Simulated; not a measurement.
# Fe5Co3: single points about a listed cell, part 2 of 3

Aim: see how energy, forces, stress and gap of Fe5Co3 answer to swapped elements, distortions that keep the symmetry. Nothing is relaxed unless a step says so.

DFT PBE, scalar-relativistic, plane waves, PAW. The steps go on from the part before.

**3. Substitution of an element, cell strained: Fe → Mn**

input.yaml

```yaml
crystal:
  lattice:
    - [-2.7763075867, 2.7763075867, 2.7763075867]
    - [2.7763075867, -2.7763075867, 2.7763075867]
    - [2.7763075867, 2.7763075867, -2.7763075867]
  atoms:
    - { symbol: Mn, position: [0.0, 0.0, 0.0], spin: -1.26 }
    - { symbol: Mn, position: [0.0, 0.0, 0.5], spin: 2.82 }
    - { symbol: Mn, position: [0.0, 0.5, 0.0], spin: 2.82 }
    - { symbol: Mn, position: [0.5, 0.0, 0.0], spin: 2.82 }
    - { symbol: Mn, position: [0.5, 0.5, 0.5], spin: 2.82 }
    - { symbol: Co, position: [0.0, 0.5, 0.5], spin: 1.58 }
    - { symbol: Co, position: [0.5, 0.5, 0.0], spin: 1.58 }
    - { symbol: Co, position: [0.5, 0.0, 0.5], spin: 1.58 }
basis:
  ecutwfc: 420
kpoints:
  mp_grid: { grid: [10, 10, 10] }
hamiltonian:
  xc: pbe
scf:
  occupations: { method: gaussian, width: 0.1 }
output:
  forces: true
  stress: true
  eigenvalues: true
  populations: true
magnetization:
  spin_polarized: true
```

The run is started by

```sh
dft run input.yaml --threads 1 --pin off --max-ram 2560MiB --backend cpu --events-out ev --progress --plain --runs-dir out
```

Log:

```text
Warning: RAYON_NUM_THREADS=1 ignored (pool sized by the plan → 1); use --threads N
Engine: dft, x86_64-unknown-linux-gnu
Pseudopotentials: kind: paw
Pseudopotential: Mn, paw, valence charge 15, recommended cutoff 420 eV (normal), Mn.paw
Pseudopotential: Co, paw, valence charge 17, recommended cutoff 420 eV (normal), Co.paw
Functional definition: PBE
  parameter kappa = 0.804
  parameter beta = 0.06672455060314922
  exchange = pbe_x(kappa = kappa, mu = beta*pi^2/3)
  correlation = pbe_c(beta = beta)
Crystal: 8 atoms, lattice volume = 85.598 Å³
Basis set: ecut = 420 eV, 1721 PW (Γ), exchange–correlation on 72×72×72 points (8 copies of the dense FFT grid, shifted against one another)
Bands: 86, of which v1, the nominal top of the filled ones, is band 63 counted from 1 (62 counted from 0)
Symmetry: 48 space group operations
Space group: Im-3m (ITA 229), of the structure as read, at distance tolerance 4.4e-5 Å
Magnetic group: BNS 229.140 (UNI 1642), of the structure as read, at distance tolerance 4.4e-5 Å
k-points: 47 of 1000
Non-local potential: Mn, projectors of the file, l = 0: 3, l = 1: 2, l = 2: 3, l = 3: 1
Non-local potential: Co, projectors of the file, l = 0: 3, l = 1: 2, l = 2: 3, l = 3: 1
PAW form: soft (Blöchl's): semilocal exchange-correlation on the pseudo side does not see the compensation charge
PAW one-centre angular grid: Mn, 590 points (default); XC on 64 Gauss nodes
PAW one-centre angular grid: Co, 590 points (default); XC on 64 Gauss nodes
Initial density: superposition of atomic densities (chi_scale 0.1, normalization cell)
Starting moments: Σ|m| = 17.28 μB on 8 of 8 sites
Initial wavefunctions: pseudopotential atomic-orbital guess
Functional: x = pbe(κ = 0.804, μ = 0.2195149727645171), c = pbe(β = 0.06672455060314922)
SCF iter   1: F=—  HF=-34873.333367 eV  |F-HF|=—  |Δ(HF+E_count)|=         —  Δρ=1.53e-1 (↑1.53e-1 ↓9.73e-2)  dr2=1.43e1  dr2_m=7.99e0  M=9.549 μB ∫|m|=11.186 μB  β_m=0.30  ethr=3.10e-3  ⟨swp⟩=4.6  Hψ=23431  notcnv=0  defer=108
Mixer restart at iter 1: flushing history
preconditioner: auto → Kerker (q_TF=auto, 2.910 Å⁻¹)  [metal: Δε(μ)=0.002 eV  Ē_g=7.013 eV  σ=0.100 eV  W_gap=0.01  n_scr=42 (ndim 8)  ℏωp=31.6 eV  f_vac=0.000  D(μ)=13.09/eV (n_scr^D=200)]
spin=Collinear: Kerker preconditioning applied to the charge; magnetization (m = ρ↑ − ρ↓) channel mixes plain (no charge-response kernel on spin).
SCF iter   2: F=—  HF=-34866.603622 eV  |F-HF|=—  |Δ(HF+E_count)|=    6.73e0  Δρ=4.58e-2 (↑1.98e-2 ↓4.58e-2)  dr2=1.47e0  dr2_m=4.94e-1  M=13.101 μB ∫|m|=15.307 μB  β_m=0.31  ethr=3.10e-3  ⟨swp⟩=3.0  Hψ=14189  notcnv=0  defer=806
SCF iter   3: F=—  HF=-34868.257111 eV  |F-HF|=—  |Δ(HF+E_count)|=    1.65e0  Δρ=2.95e-2 (↑2.53e-2 ↓2.95e-2)  dr2=1.95e-1  dr2_m=4.81e-1  M=13.296 μB ∫|m|=15.827 μB  β_m=0.59  ethr=1.17e-3  ⟨swp⟩=2.0  Hψ=9781  notcnv=0  defer=807
SCF iter   4: F=—  HF=-34871.450407 eV  |F-HF|=—  |Δ(HF+E_count)|=    3.19e0  Δρ=2.96e-2 (↑2.96e-2 ↓1.74e-2)  dr2=1.46e-1  dr2_m=3.93e-1  M=13.452 μB ∫|m|=16.262 μB  β_m=0.66  ethr=1.55e-4  ⟨swp⟩=2.9  Hψ=14849  notcnv=0  defer=823
SCF iter   5: F=—  HF=-34872.072663 eV  |F-HF|=—  |Δ(HF+E_count)|=   6.22e-1  Δρ=2.20e-2 (↑2.20e-2 ↓1.46e-2)  dr2=1.82e-1  dr2_m=2.08e-1  M=13.500 μB ∫|m|=16.362 μB  β_m=0.76  ethr=1.16e-4  ⟨swp⟩=2.3  Hψ=12627  notcnv=0  defer=826
SCF iter   6: F=—  HF=-34872.161711 eV  |F-HF|=—  |Δ(HF+E_count)|=   8.90e-2  Δρ=1.50e-2 (↑1.50e-2 ↓6.95e-3)  dr2=4.69e-2  dr2_m=9.13e-2  M=13.519 μB ∫|m|=16.339 μB  β_m=0.79  ethr=1.16e-4  ⟨swp⟩=2.1  Hψ=13162  notcnv=0  defer=826
SCF iter   7: F=—  HF=-34872.155813 eV  |F-HF|=—  |Δ(HF+E_count)|=   5.90e-3  Δρ=7.70e-3 (↑7.70e-3 ↓5.47e-3)  dr2=7.22e-3  dr2_m=3.24e-2  M=13.504 μB ∫|m|=16.293 μB  β_m=0.82  ethr=3.72e-5  ⟨swp⟩=2.0  Hψ=11936  notcnv=0  defer=826
SCF iter   8: F=—  HF=-34872.155143 eV  |F-HF|=—  |Δ(HF+E_count)|=   6.69e-4  Δρ=4.04e-3 (↑4.04e-3 ↓3.03e-3)  dr2=2.98e-3  dr2_m=8.98e-3  M=13.506 μB ∫|m|=16.281 μB  β_m=0.75  ethr=5.73e-6  ⟨swp⟩=2.0  Hψ=13025  notcnv=0  defer=821
SCF iter   9: F=—  HF=-34872.154075 eV  |F-HF|=—  |Δ(HF+E_count)|=   1.07e-3  Δρ=1.90e-3 (↑1.90e-3 ↓1.26e-3)  dr2=3.19e-4  dr2_m=1.91e-3  M=13.513 μB ∫|m|=16.292 μB  β_m=0.87  ethr=2.36e-6  ⟨swp⟩=2.1  Hψ=10881  notcnv=0  defer=821
SCF iter  10: F=—  HF=-34872.153733 eV  |F-HF|=—  |Δ(HF+E_count)|=   3.42e-4  Δρ=5.25e-4 (↑5.25e-4 ↓2.91e-4)  dr2=4.22e-4  dr2_m=1.92e-5  M=13.512 μB ∫|m|=16.290 μB  β_m=0.94  ethr=2.54e-7  ⟨swp⟩=2.0  Hψ=13370  notcnv=0  defer=821
SCF iter  11: F=—  HF=-34872.153836 eV  |F-HF|=—  |Δ(HF+E_count)|=   1.03e-4  Δρ=3.62e-4 (↑3.62e-4 ↓1.53e-4)  dr2=1.89e-4  dr2_m=1.04e-5  M=13.512 μB ∫|m|=16.295 μB  β_m=0.97  ethr=2.54e-7  ⟨swp⟩=1.6  Hψ=8940  notcnv=0  defer=821
SCF iter  12: F=—  HF=-34872.153836 eV  |F-HF|=—  |Δ(HF+E_count)|=   5.34e-7  Δρ=1.48e-4 (↑1.43e-4 ↓1.48e-4)  dr2=3.84e-5  dr2_m=2.22e-6  M=13.513 μB ∫|m|=16.299 μB  β_m=0.95  ethr=1.50e-7  ⟨swp⟩=2.0  Hψ=9827  notcnv=0  defer=821
SCF iter  13: F=—  HF=-34872.153833 eV  |F-HF|=—  |Δ(HF+E_count)|=   2.59e-6  Δρ=6.00e-5 (↑6.00e-5 ↓5.28e-5)  dr2=7.58e-6  dr2_m=2.66e-7  M=13.513 μB ∫|m|=16.301 μB  β_m=0.86  ethr=3.05e-8  ⟨swp⟩=2.0  Hψ=11349  notcnv=0  defer=821
SCF iter  14: F=—  HF=-34872.153832 eV  |F-HF|=—  |Δ(HF+E_count)|=   7.91e-7  Δρ=1.93e-5 (↑1.93e-5 ↓1.32e-5)  dr2=9.16e-7  dr2_m=1.25e-8  M=13.513 μB ∫|m|=16.300 μB  β_m=0.93  ethr=6.02e-9  ⟨swp⟩=2.0  Hψ=10968  notcnv=0  defer=821
SCF iter  15: F=—  HF=-34872.153832 eV  |F-HF|=—  |Δ(HF+E_count)|=   5.89e-8  Δρ=4.89e-6 (↑4.89e-6 ↓3.27e-6)  dr2=3.96e-8  dr2_m=9.29e-10  M=13.513 μB ∫|m|=16.300 μB  β_m=0.96  ethr=7.27e-10  ⟨swp⟩=2.0  Hψ=13521  notcnv=0  defer=821
SCF iter  16: F=—  HF=-34872.153832 eV  |F-HF|=—  |Δ(HF+E_count)|=   9.35e-9  Δρ=4.32e-6 (↑4.32e-6 ↓1.71e-6)  dr2=3.07e-8  dr2_m=1.65e-9  M=13.513 μB ∫|m|=16.300 μB  β_m=0.98  ethr=3.14e-11  ⟨swp⟩=2.2  Hψ=12303  notcnv=0  defer=821
SCF iter  17: F=-34872.153832 eV  HF=-34872.153832 eV  |F-HF|=1.59e-8  |Δ(HF+E_count)|=   1.65e-9  Δρ=2.62e-6 (↑2.20e-6 ↓2.62e-6)  dr2=1.75e-8  dr2_m=5.69e-10  M=13.513 μB ∫|m|=16.300 μB  ethr=2.44e-11  ⟨swp⟩=7.5  Hψ=31058  notcnv=0
SCF 1 converged in 17 iterations: F = -34872.153832 eV  dr2 = 1.75e-8
SCF converged after 17 iterations
Magnetization: 13.5131 μB (69.7566 up, 56.2434 down)
Absolute magnetization: 16.3007 μB (∫|ρ↑−ρ↓|, with the PAW one-centre terms)
Spin contamination: 0.8256 ħ² per cell (⟨S²⟩ above its minimum at these occupations)
Per-site moments (μB) at R_I (Å): [(-1.1256670321704432, 0.991795570755688), (2.5503025766592153, 0.991795570755688), (2.5503025766592144, 0.991795570755688), (2.5503025766592144, 0.991795570755688), (2.5503025766592127, 0.991795570755688), (1.426384562778781, 0.991795570755688), (1.4263845627787832, 0.991795570755688), (1.4263845627787823, 0.991795570755688)]
Free energy (F): -34872.153832 eV
Harris-Foulkes:  -34872.153832 eV  (|F-HF|=1.59e-8)
Internal energy: -34872.123649 eV  (E = F + TS)
E sigma→0 (E₀):  -34872.138741 eV
Entropy (-TS):   -0.030183 eV (-3.773 meV/atom)
Fermi energy:    20.285348 eV
--- Per-component energies (eV) ---
  E_band       = -1472.576552
  E_kinetic    = 2905.231329
  E_local      = -16325.992129  (includes V_loc(G=0)·N_el)
  E_nonlocal   = 2564.054635
  E_hartree    = 6845.545729
  E_xc         = -1056.505139
  E_vxc        = -1358.183102  (∫ρ·V_xc dr)
  E_paw        = -11040.160218  (= ΣΔE_a)
  E_vpaw       = -2948.784595  (= ΣTr[D̂ρ^β])
  E_aug_tail   = 0.000092  (compensation charges beyond the density's cutoff)
  E_ewald      = -18764.297949
  E_smearing   = -0.030183  (= −TS)
  E_closure    = -0.000000  (closes the sum)
  Σ components = -34872.153832   (vs F -34872.153832, Δ=0.00e0)
--- Forces (eV/Å), atoms counted from 1 ---
  atom   1  Mn    -0.00000000     0.00000000    -0.00000000
  atom   2  Mn     0.00000000     0.00000000    -0.00000000
  atom   3  Mn     0.00000000    -0.00000000     0.00000000
  atom   4  Mn     0.00000000     0.00000000     0.00000000
  atom   5  Mn     0.00000000     0.00000000     0.00000000
  atom   6  Co     0.00000000    -0.00000000    -0.00000000
  atom   7  Co     0.00000000     0.00000000    -0.00000000
  atom   8  Co     0.00000000    -0.00000000     0.00000000
  max |Σ_I F_I| component: 3.65e-28 eV/Å
--- Stress (GPa, compression-positive) ---
       20.116842      -0.000000      -0.000000
       -0.000000      20.116842       0.000000
       -0.000000       0.000000      20.116842
  P = ⅓ Tr σ = 20.1168 GPa (201.168 kbar)
--- Band table (eV; the first three rows and the last of 94) ---
  k-point 0 ↑: bands = ["-75.7968", "-75.7902", "-75.7902", "-60.3006", "-60.2724", "-60.2724", "-60.2724", "-58.7397", "-39.0999", "-39.0999", "-39.0999", "-39.0786", "-39.0786", "-39.0786", "-39.0224", "-39.0224", "-39.0224", "-29.1821", "-29.1821", "-29.1821", "-29.0659", "-29.0659", "-29.0659", "-29.0089", "-28.9705", "-28.9705", "-28.9705", "-28.9334", "-28.9334", "-27.4644", "-27.4644", "-27.4644", "11.1074", "14.6034", "14.6034", "14.6861", "14.8402", "14.8402", "14.8875", "14.8875", "14.8875", "16.4279", "16.4279", "16.4279", "16.6268", "16.6268", "16.6268", "17.8291", "17.8291", "17.8291", "18.7438", "18.7792", "18.7792", "18.8345", "18.9897", "18.9897", "19.4649", "19.4649", "19.4649", "19.8425", "19.8425", "19.8425", "20.3559", "20.3559", "20.3559", "20.5205", "20.5205", "20.5205", "20.5220", "20.5220", "20.5220", "20.7190", "20.7190", "20.7190", "20.8977", "20.8977", "21.6560", "21.6560", "21.6560", "27.9397", "27.9397", "28.4813", "28.4813", "28.4813", "28.7122", "30.2372"]
  k-point 1 ↑: bands = ["-75.7967", "-75.7903", "-75.7901", "-60.2999", "-60.2730", "-60.2724", "-60.2724", "-58.7399", "-39.0998", "-39.0997", "-39.0997", "-39.0784", "-39.0772", "-39.0770", "-39.0237", "-39.0235", "-39.0223", "-29.1811", "-29.1767", "-29.1766", "-29.0652", "-29.0647", "-29.0629", "-29.0115", "-28.9735", "-28.9731", "-28.9699", "-28.9369", "-28.9349", "-27.4700", "-27.4671", "-27.4645", "11.2178", "14.6443", "14.6612", "14.7376", "14.8896", "14.8935", "14.9231", "14.9448", "14.9451", "16.4456", "16.4505", "16.4692", "16.6433", "16.6516", "16.6768", "17.7979", "17.8236", "17.8898", "18.5420", "18.6654", "18.7114", "18.8051", "18.9570", "18.9758", "19.3988", "19.4070", "19.4388", "19.4460", "19.4628", "19.5410", "19.9243", "19.9552", "20.1114", "20.1905", "20.2401", "20.4519", "20.5523", "20.5670", "20.6486", "20.9934", "20.9951", "21.0693", "21.1846", "21.3782", "21.6934", "21.8665", "21.8898", "28.0955", "28.0966", "28.6225", "28.6365", "28.6876", "29.0384", "29.9000"]
  k-point 2 ↑: bands = ["-75.7962", "-75.7907", "-75.7901", "-60.2978", "-60.2749", "-60.2725", "-60.2725", "-58.7404", "-39.0995", "-39.0993", "-39.0992", "-39.0778", "-39.0731", "-39.0725", "-39.0275", "-39.0270", "-39.0223", "-29.1788", "-29.1618", "-29.1615", "-29.0628", "-29.0610", "-29.0540", "-29.0196", "-28.9821", "-28.9804", "-28.9680", "-28.9468", "-28.9390", "-27.4846", "-27.4742", "-27.4647", "11.5427", "14.6860", "14.8299", "14.8956", "15.0168", "15.0523", "15.0678", "15.1121", "15.1148", "16.4925", "16.5118", "16.5557", "16.6789", "16.7215", "16.8547", "17.7092", "17.7877", "17.9746", "18.0625", "18.3216", "18.4130", "18.6968", "18.7064", "18.7745", "18.8850", "18.9486", "19.1903", "19.2052", "19.3630", "19.3807", "19.4441", "19.4980", "19.5503", "20.0091", "20.1061", "20.1895", "20.3429", "20.5621", "20.6364", "20.9673", "21.0029", "21.1321", "21.8319", "22.0582", "22.2678", "22.3879", "22.3887", "28.2483", "28.5672", "29.0594", "29.0641", "29.0677", "29.1124", "29.7101"]
  k-point 46 ↓: bands = ["-74.0386", "-74.0386", "-74.0319", "-59.9712", "-57.3800", "-57.3800", "-57.3800", "-57.3522", "-37.4060", "-37.4060", "-37.4060", "-37.3573", "-37.3573", "-37.3573", "-37.3012", "-37.3012", "-37.3012", "-28.7309", "-28.7309", "-28.7309", "-26.3932", "-26.3015", "-26.3015", "-26.3015", "-26.2307", "-26.2307", "-26.1282", "-26.1282", "-26.1282", "-26.0670", "-26.0670", "-26.0670", "15.3564", "15.3564", "15.6774", "15.8408", "15.8408", "15.8408", "17.3140", "17.3140", "17.3140", "17.8897", "17.8897", "18.1021", "18.1021", "18.1021", "18.3999", "18.8105", "18.8105", "18.8105", "18.9779", "18.9779", "18.9779", "19.3452", "19.3452", "19.3452", "19.7409", "19.7409", "19.7409", "20.5138", "20.5138", "20.5138", "20.5641", "20.5641", "20.5641", "20.7788", "20.7788", "21.5857", "21.5857", "21.7086", "21.7528", "21.8451", "21.8451", "22.8459", "22.8459", "23.5543", "23.5543", "23.5543", "29.7996", "29.7996", "29.7996", "30.3809", "30.3809", "30.3809", "31.0419", "33.7041"]
--- Löwdin populations: 8 sites ---
  site symbol       q [e]    m [muB]
     0     Mn     14.9120    -1.2580
     1     Mn     14.7674     2.7314
     2     Mn     14.7674     2.7314
     3     Mn     14.7674     2.7314
     4     Mn     14.7674     2.7314
     5     Co     16.7786     1.3742
     6     Co     16.7786     1.3742
     7     Co     16.7786     1.3742
  spilling = 0.013353 (of n_electrons = 126.000000)
```

Run time: 69 s. Hardware: 1 thread of Intel Xeon Platinum 8488C (Sapphire Rapids), shared host; peak memory 0.88 GiB.

By site:

```csv
atom,moment in the atom's sphere (μB),Löwdin electrons
Mn1,-1.13,14.91
Mn2,2.55,14.77
Mn3,2.55,14.77
Mn4,2.55,14.77
Mn5,2.55,14.77
Co6,1.43,16.78
Co7,1.43,16.78
Co8,1.43,16.78
```

The Löwdin counts miss 1.68 of the 126 electrons, which the atomic orbitals do not span, so they are no charges.

[end of part 2 of 3]
